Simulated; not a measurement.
# Al2O3: one atom moved over a plane

This session takes Al2O3 and sets out to map the energy of atom 1 (Al) over a plane.

Computed with an electronic-structure code (DFT LDA, scalar-relativistic, plane waves, PAW, unless a step's input says otherwise).

## (1) The structure to begin with

It takes space group P-3m1 (No. 164, trigonal). The conventional cell has a = 3.017 Å, b = 3.017 Å, c = 7.575 Å, α = 90.00°, β = 90.00°, γ = 120.00°. Al (site symmetry 3m) has 4 O at 1.68 to 1.84 Å as nearest neighbours. O (site symmetry 3m) has 3 Al at 1.84 Å as nearest neighbours. O (site symmetry -3m) is surrounded by 2 Al at 1.68 Å.

As a file:

```
Al O
1.0
     3.01748    0.00000    0.00000
    -1.50874    2.61322    0.00000
     0.00000    0.00000    7.57464
Al O
2 3
Direct
  0.00000 0.00000 0.27795
  0.00000 0.00000 0.72205
  0.33333 0.66667 0.19945
  0.66667 0.33333 0.80055
  0.00000 0.00000 0.50000
```

It goes back to an entry of the Materials Project, which need not be the stable form.

No relaxation comes first: the listed cell is the starting point.

## (2) The reference cell

The reference gives a free energy of -2698.0901 eV, pressure -8.33 GPa, largest force 0.459 eV/Å and gap on the mesh 2.20 eV. It was computed beforehand with the settings of the runs below.

## (3) The scan: one atom moved over a plane

Atom 1 (Al) is moved by p along (0.707, 0.707, 0.000) and q along (0.000, 0.000, 1.000) (Å), all else fixed; its images in the other cells move with it. Points alike by symmetry are run once.

## (4) p = -0.300, q = -0.300

Contents of input.yaml:

```yaml
crystal:
  lattice:
    - [3.017482544, 0.0, 0.0]
    - [-1.508741272, 2.6132165386, 0.0]
    - [0.0, 0.0, 7.5746360022]
  atoms:
    - { symbol: Al, position: [-0.1108892982, -0.0811766003, 0.2383451364] }
    - { symbol: Al, position: [0.0, 0.0, 0.722049] }
    - { symbol: O, position: [0.3333333333, 0.6666666667, 0.199454] }
    - { symbol: O, position: [0.6666666667, 0.3333333333, 0.800546] }
    - { symbol: O, position: [0.0, 0.0, 0.5] }
basis:
  ecutwfc: 420
kpoints:
  mp_grid: { grid: [12, 12, 4] }
hamiltonian:
  xc: lda
scf:
  occupations: { method: gaussian, width: 0.05 }
output:
  forces: true
  stress: true
  eigenvalues: true
```

The run is started by

```bash
dft run input.yaml --threads 1 --pin off --max-ram 2560MiB --backend cpu --events-out ev --progress --plain --runs-dir out
```

Standard output, shortened:

```text
Warning: RAYON_NUM_THREADS=1 ignored (pool sized by the plan → 1); use --threads N
[...]
Pseudopotentials: kind: paw
Pseudopotential: Al, paw, valence charge 3, recommended cutoff 420 eV (normal), Al.paw
Pseudopotential: O, paw, valence charge 6, recommended cutoff 420 eV (normal), O.paw
Functional definition: SPW92
[...]
Crystal: 5 atoms, lattice volume = 59.729 Å³
Basis set: ecut = 420 eV, 1165 PW (Γ)
Bands: 17, of which v1, the nominal top of the filled ones, is band 12 counted from 1 (11 counted from 0)
Symmetry: 1 space group operations
Space group: P1 (ITA 1), of the structure as read, at distance tolerance 3.9e-5 Å
k-points: 292 of 576 (time reversal used)
[...]
Fermi energy:    6.296500 eV
[...]
--- Forces (eV/Å), atoms counted from 1 ---
  atom   1  Al    10.21656952     5.82339078     7.71526369
  atom   2  Al    -0.01131785    -0.00868733    -1.83228836
  atom   3  O     -9.92596950    -5.54277062    -3.41961129
  atom   4  O     -0.00285759     0.00458129     0.53378533
  atom   5  O     -0.27642456    -0.27651404    -2.99715641
[...]
--- Stress (GPa, compression-positive) ---
       24.028124      14.707890       5.996535
       14.707890       0.956018       2.566900
        5.996534       2.566900     -27.079025
  P = ⅓ Tr σ = -0.6983 GPa (-6.983 kbar)
--- Band table (eV; the first three rows and the last of 292) ---
  k-point 0: bands = ["-16.1312", "-14.3493", "-10.3138", "-1.4049", "-1.1932", "-0.3924", "-0.0361", "1.1271", "1.1277", "2.7860", "5.9804", "6.2495", "6.2623", "8.6900", "11.5235", "14.6593", "15.1853"]
[...]
```

It took 58 s on 1 thread of Intel Xeon at 2.50GHz (Skylake/Cascade Lake), shared host; peak memory 0.57 GiB.

## (5) Point p = -0.300, q = 0.000

Changes to input.yaml since step 4:

```diff
@@ -6,3 +6,3 @@
   atoms:
-    - { symbol: Al, position: [-0.1108892982, -0.0811766003, 0.2383451364] }
+    - { symbol: Al, position: [-0.1108892982, -0.0811766003, 0.277951] }
     - { symbol: Al, position: [0.0, 0.0, 0.722049] }
@@ -23 +23,5 @@
   eigenvalues: true
+  write_density: true
+  write_potential: true
+  elf: true
+  volumetric_format: npy
```

The run is started by

```bash
dft run input.yaml --threads 1 --pin off --max-ram 2560MiB --backend cpu --events-out ev --progress --plain --runs-dir out
```

Standard output, shortened:

```text
[...]
SCF converged after 7 iterations
Free energy (F): -2697.311382 eV
[...]
E sigma→0 (E₀):  -2697.311382 eV
Fermi energy:    5.673628 eV
[...]
--- Forces (eV/Å), atoms counted from 1 ---
  atom   1  Al     5.77970805     3.23680267     2.63717557
  atom   2  Al    -0.00260835    -0.00062599    -0.18786843
  atom   3  O     -5.69822967    -3.17764675    -1.34473929
[...]
--- Stress (GPa, compression-positive) ---
        4.470321       7.155947       8.577697
        7.155946      -5.775098       4.669556
        8.577698       4.669557      -8.091530
  P = ⅓ Tr σ = -3.1321 GPa (-31.321 kbar)
--- Band table (eV; the first three rows and the last of 292) ---
  k-point 0: bands = ["-14.7487", "-14.5331", "-11.9525", "-1.2611", "0.0473", "0.4380", "0.9058", "0.9068", "1.3913", "2.2343", "4.5928", "4.6159", "6.7298", "8.7014", "11.7550", "14.7016", "14.9432"]
[...]
```

Run time: 83 s. Hardware: 1 thread of Intel Xeon at 2.50GHz (Skylake/Cascade Lake), shared host; peak memory 0.56 GiB.

Density in a lattice plane of the grid's cell (edges 3.02 and 7.57 Å, at 0.000 of the third edge), which holds Al and O.

Ten even steps from ' ' (0.01 e/Å³) to '@' (7.68 e/Å³):
```
                    
                    
                    
                    
                    
                    
                    
....              ..
**==..          ..==
@@##::          ::##
**==..          ..==
....              ..
                    
                    
                    
                    
                    
                    
                    
                    
```
Columns run along the first of these edges and rows up along the second, over one cell in 10 and 20 even steps from the bottom left corner. Atoms in the plane (fractional): Al at (0.00, 0.72), O at (0.00, 0.50).

ELF in the same plane.

Values, 12 rows by 6 columns:
```
0.04 0.08 0.24 0.35 0.24 0.08
0.04 0.24 0.60 0.67 0.60 0.24
0.04 0.08 0.63 0.65 0.62 0.08
0.06 0.09 0.15 0.19 0.15 0.09
0.83 0.80 0.36 0.04 0.37 0.80
0.18 0.79 0.57 0.04 0.56 0.78
0.83 0.78 0.33 0.04 0.41 0.81
0.09 0.16 0.13 0.21 0.12 0.07
0.01 0.18 0.54 0.67 0.54 0.01
0.05 0.23 0.55 0.67 0.62 0.17
0.03 0.07 0.23 0.36 0.26 0.08
0.01 0.01 0.01 0.01 0.01 0.01
```
Columns run along the first of these edges and rows up along the second, over one cell in 6 and 12 even steps from the bottom left corner. Atoms in the plane (fractional): Al at (0.00, 0.72), O at (0.00, 0.50).

Both are smooth fields of the valence electrons: close to the nuclei they are not physical.

Maxima of ELF outside the ion cores: 0.86 beside O, off the lines to its neighbours, 0.7 Å from O; 0.86 in the shell around O, 0.7 Å from O; 0.85 on the O–Al line, 0.8 Å from O.

## (6) p = -0.300, q = 0.300

Changes to input.yaml since step 5:

```diff
@@ -6,3 +6,3 @@
   atoms:
-    - { symbol: Al, position: [-0.1108892982, -0.0811766003, 0.277951] }
+    - { symbol: Al, position: [-0.1108892982, -0.0811766003, 0.3175568636] }
     - { symbol: Al, position: [0.0, 0.0, 0.722049] }
@@ -23,5 +23 @@
   eigenvalues: true
-  write_density: true
-  write_potential: true
-  elf: true
-  volumetric_format: npy
```

The run is started by

```bash
dft run input.yaml --threads 1 --pin off --max-ram 2560MiB --backend cpu --events-out ev --progress --plain --runs-dir out
```

Standard output, shortened:

```text
[...]
SCF converged after 8 iterations
Free energy (F): -2695.660241 eV
[...]
E sigma→0 (E₀):  -2695.660241 eV
Fermi energy:    5.175514 eV
[...]
--- Forces (eV/Å), atoms counted from 1 ---
  atom   1  Al     0.12438952    -0.94500506   -17.64393106
  atom   2  Al     0.02906959     0.03045223     1.67193526
  atom   3  O     -2.26988079    -1.23761175     2.35327600
[...]
--- Stress (GPa, compression-positive) ---
       -7.212534       2.567055      13.483516
        2.567055      -7.782833      11.153279
       13.483516      11.153278      48.064732
  P = ⅓ Tr σ = 11.0231 GPa (110.231 kbar)
--- Band table (eV; the first three rows and the last of 292) ---
  k-point 0: bands = ["-15.2816", "-14.1831", "-12.5147", "-2.4045", "0.2984", "0.3642", "0.3653", "2.1605", "2.3281", "2.4567", "2.8620", "3.6435", "6.7068", "8.7368", "11.4540", "14.1639"]
[...]
```

Wall time 54 s (1 thread of Intel Xeon at 2.50GHz (Skylake/Cascade Lake), shared host); peak memory 0.57 GiB.

## (7) At p = 0.000, q = -0.300

Changes to input.yaml since step 6:

```diff
@@ -6,3 +6,3 @@
   atoms:
-    - { symbol: Al, position: [-0.1108892982, -0.0811766003, 0.3175568636] }
+    - { symbol: Al, position: [0.0, 0.0, 0.2383451364] }
     - { symbol: Al, position: [0.0, 0.0, 0.722049] }
```

The run is started by

```bash
dft run input.yaml --threads 1 --pin off --max-ram 2560MiB --backend cpu --events-out ev --progress --plain --runs-dir out
```

Standard output, shortened:

```text
Warning: RAYON_NUM_THREADS=1 ignored (pool sized by the plan → 1); use --threads N
[...]
[... 4 set-up lines as earlier in the session ...]
[...]
Crystal: 5 atoms, lattice volume = 59.729 Å³
Basis set: ecut = 420 eV, 1165 PW (Γ)
[...]
  atom   5  O     -0.00000000    -0.00000000    -2.93967810
[...]
--- Stress (GPa, compression-positive) ---
       -0.374174       0.000000      -0.000000
        0.000000      -0.374174       0.000000
       -0.000000       0.000000     -28.441171
  P = ⅓ Tr σ = -9.7298 GPa (-97.298 kbar)
--- Band table (eV; the first three rows and the last of 69) ---
  k-point 0: bands = ["-16.0674", "-14.3234", "-10.2778", "-1.1097", "-0.9187", "-0.9187", "-0.0400", "1.1524", "1.1524", "2.8432", "6.0644", "6.2991", "6.2991", "8.7700", "11.5992", "14.8035", "15.3930"]
[...]
```

It took 14 s on 1 thread of Intel Xeon at 2.50GHz (Skylake/Cascade Lake), shared host; peak memory 0.37 GiB.

## (8) Point p = 0.000, q = 0.300

Changes to input.yaml since step 7:

```diff
@@ -6,3 +6,3 @@
   atoms:
-    - { symbol: Al, position: [0.0, 0.0, 0.2383451364] }
+    - { symbol: Al, position: [0.0, 0.0, 0.3175568636] }
     - { symbol: Al, position: [0.0, 0.0, 0.722049] }
```

The run is started by

```bash
dft run input.yaml --threads 1 --pin off --max-ram 2560MiB --backend cpu --events-out ev --progress --plain --runs-dir out
```

Standard output, shortened:

```text
Warning: RAYON_NUM_THREADS=1 ignored (pool sized by the plan → 1); use --threads N
[...]
[... 4 set-up lines as earlier in the session ...]
[...]
Crystal: 5 atoms, lattice volume = 59.729 Å³
Basis set: ecut = 420 eV, 1165 PW (Γ)
[...]
  atom   5  O      0.00000000    -0.00000000    18.91233010
[...]
--- Stress (GPa, compression-positive) ---
      -12.209154       0.000000       0.000000
        0.000000     -12.209154      -0.000000
        0.000000       0.000000      60.003611
  P = ⅓ Tr σ = 11.8618 GPa (118.618 kbar)
--- Band table (eV; the first three rows and the last of 69) ---
  k-point 0: bands = ["-15.2822", "-14.1772", "-12.4581", "-2.3915", "0.3111", "0.3600", "0.3600", "2.2695", "2.2695", "2.3318", "3.2365", "3.2365", "6.7483", "8.8415", "11.4960", "14.2892"]
[...]
```

It took 13 s on 1 thread of Intel Xeon at 2.50GHz (Skylake/Cascade Lake), shared host; peak memory 0.37 GiB.

## (9) p = 0.300, q = -0.300

Changes to input.yaml since step 8:

```diff
@@ -6,3 +6,3 @@
   atoms:
-    - { symbol: Al, position: [0.0, 0.0, 0.3175568636] }
+    - { symbol: Al, position: [0.1108892982, 0.0811766003, 0.2383451364] }
     - { symbol: Al, position: [0.0, 0.0, 0.722049] }
```

The run is started by

```bash
dft run input.yaml --threads 1 --pin off --max-ram 2560MiB --backend cpu --events-out ev --progress --plain --runs-dir out
```

Standard output, shortened:

```text
[...]
SCF converged after 7 iterations
Free energy (F): -2696.113010 eV
[...]
E sigma→0 (E₀):  -2696.112819 eV
Entropy (-TS):   -0.000382 eV (-0.076 meV/atom)
Fermi energy:    6.303180 eV
[...]
--- Forces (eV/Å), atoms counted from 1 ---
  atom   1  Al    -1.41095325    -5.50546455     6.96293574
  atom   2  Al     0.00615154     0.00870956    -1.83139006
  atom   3  O      1.14093604     5.22635577    -2.68120160
[...]
--- Stress (GPa, compression-positive) ---
       -2.171526      -6.479490       0.876062
       -6.479488      17.108566      -2.323735
        0.876062      -2.323732     -27.607021
  P = ⅓ Tr σ = -4.2233 GPa (-42.233 kbar)
--- Band table (eV; the first three rows and the last of 292) ---
  k-point 0: bands = ["-16.1224", "-14.3415", "-10.3058", "-1.5423", "-1.1612", "-0.2633", "-0.0043", "1.1351", "1.1356", "2.8072", "5.9769", "6.2534", "6.2722", "8.6978", "11.5425", "14.5932", "15.2360"]
[...]
```

It took 51 s on 1 thread of Intel Xeon at 2.50GHz (Skylake/Cascade Lake), shared host; peak memory 0.57 GiB.

## (10) Point p = 0.300, q = 0.000

Changes to input.yaml since step 9:

```diff
@@ -6,3 +6,3 @@
   atoms:
-    - { symbol: Al, position: [0.1108892982, 0.0811766003, 0.2383451364] }
+    - { symbol: Al, position: [0.1108892982, 0.0811766003, 0.277951] }
     - { symbol: Al, position: [0.0, 0.0, 0.722049] }
@@ -23 +23,5 @@
   eigenvalues: true
+  write_density: true
+  write_potential: true
+  elf: true
+  volumetric_format: npy
```

The run is started by

```bash
dft run input.yaml --threads 1 --pin off --max-ram 2560MiB --backend cpu --events-out ev --progress --plain --runs-dir out
```

Standard output, shortened:

```text
[...]
SCF converged after 7 iterations
Free energy (F): -2697.660332 eV
[...]
E sigma→0 (E₀):  -2697.660332 eV
Fermi energy:    5.683705 eV
[...]
--- Forces (eV/Å), atoms counted from 1 ---
  atom   1  Al    -0.69101040    -3.08453014     1.81730804
  atom   2  Al    -0.00131640     0.00062844    -0.19796252
  atom   3  O      0.65401820     3.02616146    -0.53214766
[...]
--- Stress (GPa, compression-positive) ---
       -7.596639      -2.056032      -0.753956
       -2.056031       0.605594      -4.430004
       -0.753955      -4.430006      -9.377140
  P = ⅓ Tr σ = -5.4561 GPa (-54.561 kbar)
--- Band table (eV; the first three rows and the last of 292) ---
  k-point 0: bands = ["-14.7334", "-14.5214", "-11.9397", "-1.2476", "0.0653", "0.3073", "0.9129", "0.9139", "1.5146", "2.2626", "4.6042", "4.6286", "6.7373", "8.7216", "11.7557", "14.6884", "14.9372"]
[...]
```

Wall time 76 s (1 thread of Intel Xeon at 2.50GHz (Skylake/Cascade Lake), shared host); peak memory 0.55 GiB.

Density in a lattice plane of the grid's cell (edges 3.02 and 7.57 Å, at 0.000 of the third edge), which holds Al and O.

Ten even steps from ' ' (0.01 e/Å³) to '@' (7.68 e/Å³):
```
                    
                    
                    
                    
                    
                    
                    
....              ..
**==..          ..==
@@##::          ::##
**==..          ..==
....              ..
                    
                    
                    
                    
                    
                    
                    
                    
```
Columns run along the first of these edges and rows up along the second, over one cell in 10 and 20 even steps from the bottom left corner. Atoms in the plane (fractional): Al at (0.00, 0.72), O at (0.00, 0.50).

ELF in the same plane.

Ten even steps from ' ' (0.01) to '@' (0.83):
```
        ......      
    ..--==++==--..  
  ..--**######**--..
    ==##%%%%%%##==  
    ::**######**::  
      --==++==--    
::--::..........::::
@@@@%%==..  ..==%%@@
%%@@@@##::  ::##@@@@
::**@@%%--  ::%%@@##
%%@@@@##::  ::##@@@@
@@@@%%++..  ..==%%@@
--::::..........--==
      ::++++==--..  
      **%%%%##**==  
    --%%%%%%%%##++..
  ..--**##%%##++--..
    ..--++++==--..  
        ......      
                    
```
Columns run along the first of these edges and rows up along the second, over one cell in 10 and 20 even steps from the bottom left corner. Atoms in the plane (fractional): Al at (0.00, 0.72), O at (0.00, 0.50).

Both are smooth fields of the valence electrons: close to the nuclei they are not physical.

Outside the cores ELF peaks at 0.86 beside O, off the lines to its neighbours, 0.7 Å from O; 0.86 in the shell around O, 0.7 Å from O; 0.85 on the O–Al line, 0.8 Å from O.

(Continued in part 2 of 3.)
